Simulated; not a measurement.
# LiAsF6: ab initio molecular dynamics, part 2 of 2

This session takes LiAsF6 and sets out to follow short trajectories in a supercell.

DFT PBEsol, scalar-relativistic, plane waves, PAW.

**6. Traces and frames**

Every 2 steps (energy changes from step 0; pressure with its kinetic part):

```
time (fs)  T (K)  potential (meV/atom)  conserved (meV/atom)  pressure (GPa)
      0.0   1800                   0.0                  0.00            -1.6
      6.0   1556                  29.9                  0.32             1.1
     12.0   1027                  95.7                  1.76             4.6
     18.0    782                 125.3                  1.30             5.2
     24.0    726                 132.6                  1.04             3.9
     30.0    694                 137.8                  1.33             2.8
     36.0    782                 128.8                  1.44             2.2
     42.0   1032                 100.5                  1.09             1.7
     48.0   1273                  74.3                  0.56             1.8
     54.0   1249                  81.3                  0.37             3.3
     60.0    936                 124.3                  1.33             5.7
     66.0    731                 152.5                  1.51             6.9
     72.0    824                 144.7                  1.47             5.8
     78.0   1090                 116.4                  0.74             3.4
     84.0   1184                 111.0                  1.01             1.5
     90.0   1121                 125.1                  1.57             0.7
     96.0   1097                 133.5                  1.47             1.0
    102.0   1063                 142.6                  1.07             3.0
    108.0    886                 169.2                  1.60             6.0
    114.0    841                 179.1                  2.27             7.4
    120.0   1161                 143.5                  1.11             5.4
    126.0   1399                 119.7                  0.96             3.1
    132.0   1355                 130.6                  1.43             2.6
    138.0   1227                 150.9                  2.01             3.3
    144.0   1253                 151.2                  1.60             3.7
    150.0   1279                 151.4                  1.37             4.1
```

Frames as positions (Å) and forces (eV/Å):

```xyz
16
Lattice="4.982 0.000 0.000 0.000 2.876 -4.409 0.000 5.753 4.409" Properties=species:S:1:pos:R:3:forces:R:3 pbc="T T T" time_fs=102.0 T_K=1063
Li    0.840    3.086    2.439    0.085   -0.233   -0.013
Li    2.261    0.905   -2.028   -0.001    0.615   -1.026
As   -0.107    0.025    0.068    1.319   -2.770    2.883
As    2.611    4.314   -0.179   -1.206    1.789    1.477
F     0.194    4.162    3.814    1.307    0.682   -1.440
F     3.322    3.165   -1.201    0.281   -0.167   -0.023
F     2.855    5.776   -1.180    0.162   -1.015    0.255
F     1.461    0.885   -0.443   -2.105   -0.288   -1.383
F     1.081    4.107   -0.960   -0.428    0.682   -0.907
F     3.848    6.146    3.127    0.989   -0.136    0.284
F     1.925    3.106    0.924    0.787   -0.255    0.072
F     3.739    7.539    0.969   -0.188    1.418   -0.375
F     4.076    4.601    0.700   -0.498   -0.400   -0.019
F     1.069    2.657   -3.030   -0.402   -1.414    0.309
F     4.321    4.161   -3.397   -0.745    2.001   -0.048
F     1.727    5.493    0.965    0.644   -0.510   -0.046
16
Lattice="4.982 0.000 0.000 0.000 2.876 -4.409 0.000 5.753 4.409" Properties=species:S:1:pos:R:3:forces:R:3 pbc="T T T" time_fs=153.0 T_K=1242
Li    1.495    3.409    2.238   -0.732    0.316    2.082
Li    2.769    1.137   -2.442   -0.309   -0.317    0.564
As   -0.086   -0.071    0.237    1.019   -0.696   -3.764
As    2.536    4.350   -0.097    0.855    1.875   -0.027
F     0.495    4.329    3.673   -0.479   -1.472    0.550
F     3.404    3.436   -1.169    1.241   -1.627   -1.088
F     3.025    5.820   -0.995    0.086   -0.040    0.400
F     1.174    0.708   -0.719    1.394    0.493    1.473
F     1.220    4.331   -1.251   -0.605    0.017    0.444
F     4.069    6.045    3.005   -0.952    0.165    0.605
F     1.941    2.922    0.751    0.254   -0.051   -1.299
F     3.268    8.066    0.658    0.509   -1.037    0.569
F     3.933    4.486    1.007   -1.080   -0.241   -0.866
F     0.779    1.961   -2.789   -1.318    1.938   -1.447
F     4.441    4.323   -3.654    0.159    1.231    1.478
F     1.659    5.404    1.008   -0.041   -0.554    0.325
```

Pair distribution functions g(r) over the second half, up to half the cell's height:

```
r (Å)  As-F  F-Li  F-F
 1.55   0.0   0.0  0.0
 1.65   3.5   1.5  0.0
 1.75  14.4   1.8  0.0
 1.85   5.5   3.1  0.0
 1.95   0.8   3.2  0.0
 2.05   0.0   2.0  0.1
 2.15   0.0   1.1  0.2
 2.25   0.0   0.8  0.5
 2.35   0.0   0.7  1.2
```

**7. A check of the last frame with more k-points**

Input file input.yaml:

```yaml
crystal:
  lattice:
    - [4.9821245752, 0.0, 0.0]
    - [0.0, 2.8764309646, -4.4088355008]
    - [0.0, 5.7528619292, 4.4088355008]
  atoms:
    - { symbol: Li, position: [0.3000474365, 0.0567082167, 0.564298171] }
    - { symbol: Li, position: [0.5558597879, 0.5009035826, 0.9471181788] }
    - { symbol: As, position: [0.9827170133, 0.9559714897, 0.0096477085] }
    - { symbol: As, position: [0.5089220395, 0.518783692, 0.4967795317] }
    - { symbol: F, position: [0.0992590107, 0.9462940398, 0.7793684315] }
    - { symbol: F, position: [0.6832734331, 0.5749918601, 0.309788273] }
    - { symbol: F, position: [0.6072601406, 0.8249564101, 0.5991766428] }
    - { symbol: F, position: [0.2357040065, 0.1907966673, 0.0276467429] }
    - { symbol: F, position: [0.2449407016, 0.6910827888, 0.4073444647] }
    - { symbol: F, position: [0.8167073274, 0.2461604825, 0.9277670287] }
    - { symbol: F, position: [0.3895775573, 0.2249912917, 0.3954162579] }
    - { symbol: F, position: [0.6560239085, 0.8352953623, 0.9844295611] }
    - { symbol: F, position: [0.7893601116, 0.3676698723, 0.5960019547] }
    - { symbol: F, position: [0.1563885029, 0.6488742712, 0.0163723629] }
    - { symbol: F, position: [0.8914826853, 0.053495403, 0.2246868992] }
    - { symbol: F, position: [0.3329838994, 0.4739011056, 0.7024847654] }
basis:
  ecutwfc: 420
kpoints:
  mp_grid: { grid: [6, 6, 4] }
hamiltonian:
  xc: pbesol
scf:
  occupations: { method: fermi_dirac, width: 0.1551 }
output:
  forces: true
  stress: true
  eigenvalues: true
  populations: true
```

Started as:

```
dft run input.yaml --threads 4 --pin off --max-ram 5120MiB --backend cpu --events-out ev --progress --plain --runs-dir out
```

The log of the run:

```text
Warning: RAYON_NUM_THREADS=4 ignored (pool sized by the plan → 4); use --threads N
band count auto-derived: 77 (N_el = 120.0; filled up to band 60; 76 by the electrons, moments and atoms)
Engine: dft, aarch64-unknown-linux-gnu
Pseudopotentials: kind: paw
Pseudopotential: Li, paw, valence charge 3, recommended cutoff 420 eV (normal), Li.paw
Pseudopotential: As, paw, valence charge 15, recommended cutoff 420 eV (normal), As.paw
Pseudopotential: F, paw, valence charge 7, recommended cutoff 420 eV (normal), F.paw
Functional definition: PBEsol
  exchange = pbesol_x
  correlation = pbesol_c
Crystal: 16 atoms, lattice volume = 189.546 Å³
Basis set: ecut = 420 eV, 3723 PW (Γ), exchange–correlation on 72×72×100 points (8 copies of the dense FFT grid, shifted against one another)
Bands: 77, of which v1, the nominal top of the filled ones, is band 60 counted from 1 (59 counted from 0)
Symmetry: 1 space group operations
Space group: P1 (ITA 1), of the structure as read, at distance tolerance 5.7e-5 Å
k-points: 76 of 144 (time reversal used)
Non-local potential: Li, projectors of the file, l = 0: 3, l = 1: 2, l = 2: 1
Non-local potential: As, projectors of the file, l = 0: 2, l = 1: 2, l = 2: 3, l = 3: 1
Non-local potential: F, projectors of the file, l = 0: 2, l = 1: 2, l = 2: 1
PAW form: soft (Blöchl's): semilocal exchange-correlation on the pseudo side does not see the compensation charge
PAW frozen core: As, regenerated for the run's functional, and the local potential with it (the file was generated under x = pbe(κ = 0.804, μ = 0.2195149727645171), c = pbe(β = 0.06672455060314922))
PAW frozen core: F, regenerated for the run's functional, and the local potential with it (the file was generated under x = pbe(κ = 0.804, μ = 0.2195149727645171), c = pbe(β = 0.06672455060314922))
PAW one-centre angular grid: Li, 110 points (default); XC on 64 Gauss nodes
PAW one-centre angular grid: As, 590 points (default); XC on 64 Gauss nodes
PAW one-centre angular grid: F, 110 points (default); XC on 64 Gauss nodes
Initial density: superposition of atomic densities (neutral atoms: chi_scale 0, normalization atom), corrected by the library's trained network
Initial wavefunctions: pseudopotential atomic-orbital guess
Functional: x = pbesol(κ = 0.804, μ = 0.12345679012345678), c = pbesol(β = 0.046)
SCF iter   1: F=—  HF=-19639.733411 eV  |F-HF|=—  |Δ(HF+E_count)|=         —  Δρ=1.34e-2  dr2=2.11e-1  ethr=1.77e-3  ⟨swp⟩=5.1  Hψ=24374  notcnv=0  defer=421
preconditioner: auto → Resta (q_TF=auto, 2.528 Å⁻¹)  ε∞=3.0  [insulator: Δε(μ)=3.617 eV  Ē_g=18.707 eV  σ=0.155 eV  W_gap=1.00  n_scr=50 (ndim 8)  ℏωp=26.4 eV  f_vac=0.208  D(μ)=0.00/eV (n_scr^D=0)  ε∞_Penn≈3.0]
SCF iter   2: F=—  HF=-19639.669541 eV  |F-HF|=—  |Δ(HF+E_count)|=   6.39e-2  Δρ=1.92e-3  dr2=3.14e-3  ethr=1.76e-4  ⟨swp⟩=2.0  Hψ=9809  notcnv=0  defer=577
SCF iter   3: F=—  HF=-19639.669031 eV  |F-HF|=—  |Δ(HF+E_count)|=   5.10e-4  Δρ=8.26e-4  dr2=1.02e-3  ethr=2.62e-6  ⟨swp⟩=2.0  Hψ=9691  notcnv=0  defer=577
SCF iter   4: F=—  HF=-19639.669199 eV  |F-HF|=—  |Δ(HF+E_count)|=   1.67e-4  Δρ=4.77e-4  dr2=3.29e-4  ethr=8.48e-7  ⟨swp⟩=2.0  Hψ=9421  notcnv=0  defer=577
SCF iter   5: F=—  HF=-19639.669181 eV  |F-HF|=—  |Δ(HF+E_count)|=   1.80e-5  Δρ=1.21e-4  dr2=3.75e-5  ethr=2.74e-7  ⟨swp⟩=2.0  Hψ=8891  notcnv=0  defer=577
SCF iter   6: F=—  HF=-19639.669257 eV  |F-HF|=—  |Δ(HF+E_count)|=   7.61e-5  Δρ=4.78e-5  dr2=6.83e-6  ethr=3.13e-8  ⟨swp⟩=2.0  Hψ=9583  notcnv=0  defer=577
SCF iter   7: F=—  HF=-19639.669258 eV  |F-HF|=—  |Δ(HF+E_count)|=   6.02e-7  Δρ=1.77e-5  dr2=5.11e-7  ethr=5.69e-9  ⟨swp⟩=2.0  Hψ=7618  notcnv=0  defer=577
SCF iter   8: F=—  HF=-19639.669258 eV  |F-HF|=—  |Δ(HF+E_count)|=   2.85e-7  Δρ=1.36e-5  dr2=2.20e-7  ethr=8.33e-11  ⟨swp⟩=11.1  Hψ=28790  notcnv=0
SCF iter   9: F=-19639.669258 eV  HF=-19639.669258 eV  |F-HF|=7.76e-9  |Δ(HF+E_count)|=   1.69e-8  Δρ=2.34e-6  dr2=7.26e-9  ethr=8.33e-11  ⟨swp⟩=4.0  Hψ=19129  notcnv=0
SCF 1 converged in 9 iterations: F = -19639.669258 eV  dr2 = 7.26e-9
```

It took 43 s on 4 threads of an Arm CPU, shared host.

Time ran out before the run ended; nothing from it is used below.

**8. Summary of results**

The summary covers parts 1 to 2.

| quantity | value |
| --- | --- |
| mean temperature, second half (1800 K run) | 1154 K, spread 156 K |
| mean pressure, second half (1800 K run) | 3.5 GPa |
| mean potential energy above the perfect cell (1800 K run) | 144 meV/atom |
| mean square move, first to last frame (1800 K run) | As 0.06, F 0.41, Li 1.23 Å² |
| largest change of the conserved energy (1800 K run) | 2.27 meV/atom |

In words: Over the second half of the 1800 K run the temperature averages 1154 K, with a standard deviation of 156 K. The conserved energy moves by 2.27 meV/atom, 1.0 % of the kinetic energy at the starting temperature, which is small. Among the stored frames no atom gets farther than 1.5 Å from its first place (drift of the whole removed), against a shortest distance of 1.78 Å, so some atoms may be leaving their sites. The time step is on the long side for these atoms. Runs this short are not equilibrated, so the means are rough.
